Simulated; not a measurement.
# GaAs: relaxing the atoms and single point

Aim: for GaAs, 2 runs in a chain (relaxing the atoms and single point).

Method: DFT PBE, scalar-relativistic, plane waves, PAW, and further levels as typed in the inputs.

**The experiment to reproduce.**

“Evidence of valence band perturbations in GaAsN/GaAs(001): A combined variable-angle spectroscopic ellipsometry and modulated photoreflectance investigation”, 2008, arxiv:0805.2212 reports, for a bulk crystal of GaAs at 300 K: band gap 1.418 ± 0.005 eV (direct).

How close the calculation comes is told below.

## Step 1: The structure to begin with

It takes space group F-43m (No. 216, cubic). The conventional cell has a = 5.653 Å, b = 5.653 Å, c = 5.653 Å, α = 90.00°, β = 90.00°, γ = 90.00°. Around Ga (site symmetry -43m) lie 4 As at 2.45 Å. As (site symmetry -43m) has 4 Ga at 2.45 Å as nearest neighbours.

Structure file:

```cif
data_structure
_symmetry_space_group_name_H-M 'F-43m'
_symmetry_Int_Tables_number 216
_cell_length_a 5.6530
_cell_length_b 5.6530
_cell_length_c 5.6530
_cell_angle_alpha 90.000
_cell_angle_beta 90.000
_cell_angle_gamma 90.000
_cell_volume 180.65
loop_
_atom_site_label
_atom_site_type_symbol
_atom_site_symmetry_multiplicity
_atom_site_Wyckoff_symbol
_atom_site_fract_x
_atom_site_fract_y
_atom_site_fract_z
_atom_site_occupancy
Ga1 Ga 4 a 0.00000 0.00000 0.00000 1
As1 As 4 d 0.25000 0.25000 0.75000 1
```

## Step 2: Relaxing the atoms: GaAs, no spin

input.yaml reads:

```yaml
crystal:
  lattice:
    - [0.0, 2.8265, 2.8265]
    - [2.8265, 0.0, 2.8265]
    - [2.8265, 2.8265, 0.0]
  atoms:
    - { symbol: Ga, position: [0.0, 0.0, 0.0] }
    - { symbol: As, position: [0.25, 0.25, 0.25] }
scf:
  occupations: { method: gaussian, width: 0.01 }
output:
  forces: true
  stress: true
hamiltonian:
  xc: pbe
kpoints:
  mp_grid: { grid: [8, 8, 8] }
relax:
  f_tol: 0.001
```

Command:

```console
$ dft run input.yaml --threads 8 --pin off --max-ram 16384MiB --backend cpu --events-out ev --progress --plain --runs-dir out
```

What it wrote (excerpt; [...] marks lines left out):

```text
Warning: output.stress: scf.convergence.dr2_threshold = 1e-7 eV (the SCF's general default) is looser than the 2e-10 eV advised for a printed stress (1e-10 eV for each atom of the cell: 2). What an SCF threshold leaves in a stress goes as its square root, and in the free energy as the [...]
Warning: RAYON_NUM_THREADS=8 ignored (pool sized by the plan → 8); use --threads N
[...]
Pseudopotentials: kind: paw
Pseudopotential: Ga, paw, valence charge 13, recommended cutoff 420 eV (normal), Ga.paw
Pseudopotential: As, paw, valence charge 15, recommended cutoff 420 eV (normal), As.paw
Functional definition: PBE
[...]
Crystal: 2 atoms, lattice volume = 45.162 Å³
Basis set: ecut = 420 eV, 893 PW (Γ), exchange–correlation on 54×54×54 points (8 copies of the dense FFT grid, shifted against one another)
Bands: 18, of which v1, the nominal top of the filled ones, is band 14 counted from 1 (13 counted from 0)
Symmetry: 24 space group operations
Space group: F-43m (ITA 216), of the structure as read, at distance tolerance 3.6e-5 Å
k-points: 29 of 512 (time reversal used)
[...]
SCF iter   1: F=—  HF=-8639.834602 eV  |F-HF|=—  |Δ(HF+E_count)|=         —  Δρ=1.78e-3  dr2=2.38e-3  ethr=1.77e-3  ⟨swp⟩=6.0  Hψ=2458  notcnv=0
[...]
SCF iter   6: F=-8639.833709 eV  HF=-8639.833709 eV  |F-HF|=3.14e-9  |Δ(HF+E_count)|=   4.88e-7  Δρ=5.83e-6  dr2=2.11e-8  ethr=3.57e-10  ⟨swp⟩=4.3  Hψ=1870  notcnv=0
[...]
relax step   1: F+E_penalty+E_count = -8639.83370917 eV  Δ(F+E_penalty+E_count) = +0.000e0 eV  max|allowed force component| = 1.399e-16 eV/Å  Δτ_max = 0.0000 Å  (6 SCF iters, accepted)
SCF converged after 6 iterations
Free energy (F): -8639.833709 eV
[...]
E sigma→0 (E₀):  -8639.833709 eV
Fermi energy:    8.448445 eV
[...]
--- Forces (eV/Å), atoms counted from 1 ---
  atom   1  Ga     0.00000000     0.00000000     0.00000000
  atom   2  As    -0.00000000     0.00000000     0.00000000
[...]
--- Stress (GPa, compression-positive) ---
        3.297749       0.000000      -0.000000
        0.000000       3.297749       0.000000
       -0.000000       0.000000       3.297749
  P = ⅓ Tr σ = 3.2977 GPa (32.977 kbar)
--- Relaxed structure (1 steps of the walk, 1 accepted, 0 SCFs on fresh bases) ---
  F+E_penalty+E_count = -8639.83370917 eV   max|allowed force component| = 1.399e-16 eV/Å
  atoms:
    - { symbol: Ga, position: [0.0, 0.0, 0.0] }
    - { symbol: As, position: [0.25, 0.25, 0.25] }
```

Run time: 0.59 s. Hardware: 8 threads of Intel Xeon Platinum 8488C (Sapphire Rapids), shared host; peak memory 0.42 GiB.

## Step 3: Single point: HSE06 with spin-orbit coupling, mesh 6×6×6

It takes the final geometry of step 2.

input.yaml reads:

```yaml
crystal:
  lattice:
    - [0.0, 2.8265, 2.8265]
    - [2.8265, 0.0, 2.8265]
    - [2.8265, 2.8265, 0.0]
  atoms:
    - { symbol: Ga, position: [0.0, 0.0, 0.0] }
    - { symbol: As, position: [0.25, 0.25, 0.25] }
scf:
  occupations: { method: gaussian, width: 0.01 }
  n_extra_bands: 8
output:
  eigenvalues: true
  eigenstates:
    kpoints: [[0, 0, 0], [0.5, 0.5, 0.5], [0.5, 0.5, 0]]
    e_range: [-5, 5]
hamiltonian:
  xc: hse06
  pseudopotentials: { kind: paw_fr }
kpoints:
  mp_grid: { grid: [6, 6, 6] }
magnetization:
  noncollinear: true
  spin_orbit: true
```

Command:

```console
$ dft run input.yaml --threads 8 --pin off --max-ram 16384MiB --backend cpu --events-out ev --progress --plain --runs-dir out
```

What it wrote (excerpt; [...] marks lines left out):

```text
Warning: RAYON_NUM_THREADS=8 ignored (pool sized by the plan → 8); use --threads N
scf.n_extra_bands = 8 over 28 filled bands (N_el = 28.0): the run solves 36 bands
[...]
Pseudopotentials: kind: paw_fr
Pseudopotential: Ga, paw_fr, valence charge 13, recommended cutoff 420 eV (normal), Ga.paw#standard-fr
Pseudopotential: As, paw_fr, valence charge 15, recommended cutoff 420 eV (normal), As.paw#standard-fr
Functional definition: HSE06
[...]
non-collinear run that drives no moment, with spin-orbit: no starting moment large enough to seed its density (crystal.atoms[].spin), no starting occupations that ask for one, no magnetisation constraint and no magnetic field, so the semilocal B_xc is pinned to zero
Crystal: 2 atoms, lattice volume = 45.162 Å³
Basis set: ecut = 420 eV, 893 PW (Γ)
Bands: 36, of which v1, the nominal top of the filled ones, is band 28 counted from 1 (27 counted from 0)
[...]
Projection manifold: j_resolved (fully-relativistic pseudo-atomic orbitals)
[...]
Frozen-core exchange: fock
[...]
SCF iter   4: F=-8640.238690 eV  HF=-8640.238690 eV  |F-HF|=2.02e-9  |Δ(HF+E_count)|=   2.06e-9  Δρ=5.44e-6  dr2=1.70e-8  dr2_m=0.00e0 (ungated)  ethr=1.57e-11  |M|=0.00e0 ∫|m|=0.00e0 μB  |m|>n=0.0e0 m-floor=0.0e0 τ_xc=0.0e0  ⟨swp⟩=4.1  Hψ=2708  notcnv=0
[...]
hybrid outer 2: dexx = +1.811e-6 eV, tail = 7.88e-8 eV, Δε = 2.75e-3 eV (about 1.29e-4 eV left of the loop's levels)
NSCF: frozen V_eff on 3 k-points
hybrid SCF converged: 2 outer / 11 inner (+6 warm-up), last move |dexx| = 1.81e-6 eV, tail = 7.88e-8 eV
Magnetization: |M| = 0.0000 μB,  M = (+0.0000, +0.0000, +0.0000) μB
Absolute magnetization: 0.0000 μB (∫|m|)
  site 0: m = (+0.0000, +0.0000, +0.0000) μB, |m| = 0.0000 μB  (R = 1.01 Å)
  site 1: m = (+0.0000, +0.0000, +0.0000) μB, |m| = 0.0000 μB  (R = 1.01 Å)
Free energy (F): -8640.238690 eV
Frozen-core exchange: fock
[...]
E sigma→0 (E₀):  -8640.238690 eV
Fermi energy:    8.557168 eV
[...]
--- Band table (eV; the first three rows and the last of 16) ---
[...]
```

Wall time 62 s (8 threads of Intel Xeon Platinum 8488C (Sapphire Rapids), shared host); peak memory 2.7 GiB.

## Step 4: Results

| step | level | k mesh | volume (Å³/atom) | pressure (GPa) | energy (eV) | gap on the mesh (eV) | time |
| --- | --- | --- | --- | --- | --- | --- | --- |
| 2 | PBE | 8×8×8 | 22.58 | 3.3 | -8639.834 | n/a | 0.59 s |
| 3 | HSE06 with spin-orbit coupling | 6×6×6 | 22.58 | n/a | -8640.239 | 1.30 | 62 s |

Totals of different systems or levels have different zeros; only balanced differences at one level mean anything.

In words: A measured gap of GaAs is 1.418 eV (direct; 300 K; “Evidence of valence band perturbations in GaAsN/GaAs(001): A combined variable-angle spectroscopic ellipsometry and modulated photoreflectance investigation”, 2008, arxiv:0805.2212); the calculated 1.30 eV misses it by -0.11 eV. 3 values of this kind are on record (1.412 to 1.51 eV); this one was drawn at random among those near their median, those with a stated uncertainty first. It is a Kohn-Sham gap, without temperature or zero-point motion.
